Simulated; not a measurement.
**GaAs (P6_3mc): optical spectrum, by script**

Where does GaAs (P6_3mc) absorb light? Aim: an optical spectrum, for GaAs (P6_3mc), run from a script.

All numbers are computed with an electronic-structure code through its Python package. Level of theory: DFT PBE, plane waves, PAW.

## Step 1: Starting point

Symmetry: P6_3mc, No. 186, hexagonal system. The conventional cell has a = 3.994 Å, b = 3.994 Å, c = 6.586 Å, α = 90.00°, β = 90.00°, γ = 120.00°. Ga (site symmetry 3m) has 4 As at 2.45 to 2.46 Å in its first shell of neighbours. As (site symmetry 3m) is surrounded by 4 Ga at 2.45 to 2.46 Å.

Input file gaas.xyz:

```xyz
4
Lattice="3.99359044 0.0 0.0 -1.99679522 3.45855078 0.0 0.0 0.0 6.58610919" Properties=species:S:1:pos:R:3 pbc="T T T"
Ga   -0.00000002    2.30570053    6.58600447
Ga    1.99679524    1.15285025    3.29294988
As   -0.00000002    2.30570053    2.46330956
As    1.99679524    1.15285025    5.75636415
```

## Step 2: Script

The input, run_optics.py:

```python
import warnings

import dft as az
import matplotlib.pyplot as plt
import numpy as np

warnings.simplefilter("ignore", az.DeckWarning)

xtal = az.Crystal.from_extxyz("gaas.xyz")

job = (
    xtal.calculation()
    .functional(az.Functional.PBE)
    .kpoints(6, 6, 4)
    .occupations(az.OccupationsMethod.COLD, width=0.05)
    .optics(energy_step=0.05, nscf_kmesh=(12, 12, 4), spectra_wanted_up_to=8)
)
result = job.run()
spectra = result.optics()
energy, filling = np.asarray(spectra.photon_energy_ev), spectra.band_filling
gapped = filling.kind == "insulating"
eps1 = np.asarray(filling.eps1 if gapped else filling.eps1_interband)[:3].mean(axis=0)
eps2 = np.asarray(filling.eps2 if gapped else filling.eps2_interband)[:3].mean(axis=0)
print("filling:", filling.kind, "- valid up to", round(spectra.valid_up_to_ev, 2), "eV,", spectra.n_bands, "bands")
top = min(12, spectra.valid_up_to_ev)
shown = energy <= top
plt.figure(figsize=(4.8, 3.2))
plt.plot(energy[shown], eps1[shown], label="eps1")
plt.plot(energy[shown], eps2[shown], label="eps2")
plt.xlabel("photon energy (eV)")
plt.legend()
plt.tight_layout()
plt.savefig("optics.png", dpi=100)
peak = int(np.argmax(np.where(shown & (energy > 0.3), eps2, 0)))
print(f"strongest absorption at {energy[peak]:.2f} eV, eps2 = {eps2[peak]:.2f}")
if gapped:
    print("eps_inf, bands beyond those summed included:", np.round(filling.eps_inf[:3], 3))
print("f-sum electrons:", np.round(filling.get("f_sum_n_eff"), 3))
```

## Step 3: What the engine is handed

The package turns the script's settings into the engine's input:

```yaml
crystal:
  lattice:
    - [3.99359044, 0.0, 0.0]
    - [-1.99679522, 3.45855078, 0.0]
    - [0.0, 0.0, 6.58610919]
  atoms:
    - { symbol: Ga, position: [0.3333333297710008, 0.6666666695580512, 0.9999840998688331] }
    - { symbol: Ga, position: [0.6666666702289992, 0.33333333044194885, 0.49998410062800674] }
    - { symbol: As, position: [0.3333333297710008, 0.6666666695580512, 0.37401590057756084] }
    - { symbol: As, position: [0.6666666702289992, 0.33333333044194885, 0.8740158998183872] }
kpoints:
  mp_grid:
    grid: [6, 6, 4]
hamiltonian:
  xc: pbe
scf:
  occupations:
    method: cold
    width: 0.05
output:
  optics:
    de: 0.05
    nscf_kmesh:
      grid: [12, 12, 4]
    bands:
      spectra_wanted_up_to: 8.0
```

## Step 4: Launch

The run is started by

```
$ python run_optics.py
```

The log of the run:

```text
filling: insulating - valid up to 12.66 eV, 46 bands
strongest absorption at 3.60 eV, eps2 = 29.13
eps_inf, bands beyond those summed included: [13.488 13.488 13.669]
f-sum electrons: [17.432 17.432 17.449]
```

It took 1.7 min on 1 thread of Intel Xeon 6975P-C (Granite Rapids), shared host; peak memory 1.3 GiB.

## Step 5: Size and end state of the run

From the engine's report, whether the script printed it or not:

```
                                                                  item         value
                                                     SCF cycles in all            10
                                                       k-points solved            21
                                                           plane waves          1763
                                                                 bands            34
                                                     valence electrons            56
                                                      free energy (eV)  -17279.61742
                                                      Fermi level (eV)         8.463
lowest empty less highest filled level on the mesh, by band count (eV)         0.468
```

## Step 6: Summary of results

| quantity | value |
| --- | --- |
| free energy | -17279.6174 eV (-4319.9044 eV/atom) |
| gap on the mesh | 0.47 eV |
| strongest absorption at | 3.60 eV |
| spectrum valid up to | 12.66 eV |

The spectrum is that of independent particles, from transitions between bands: no excitons. The bands solved make it valid up to 12.66 eV only. On the mesh the gap is 0.47 eV; the true edges may lie between its points. Gaps at this rung are as a rule too small against experiment. Caveats:
- Averages over directions belong to no single polarisation, least of all in layered crystals.
- The structure comes from a database of computed cells and needn't be a stable or known phase.
- Independent-particle spectra on Kohn-Sham bands hold no excitons.
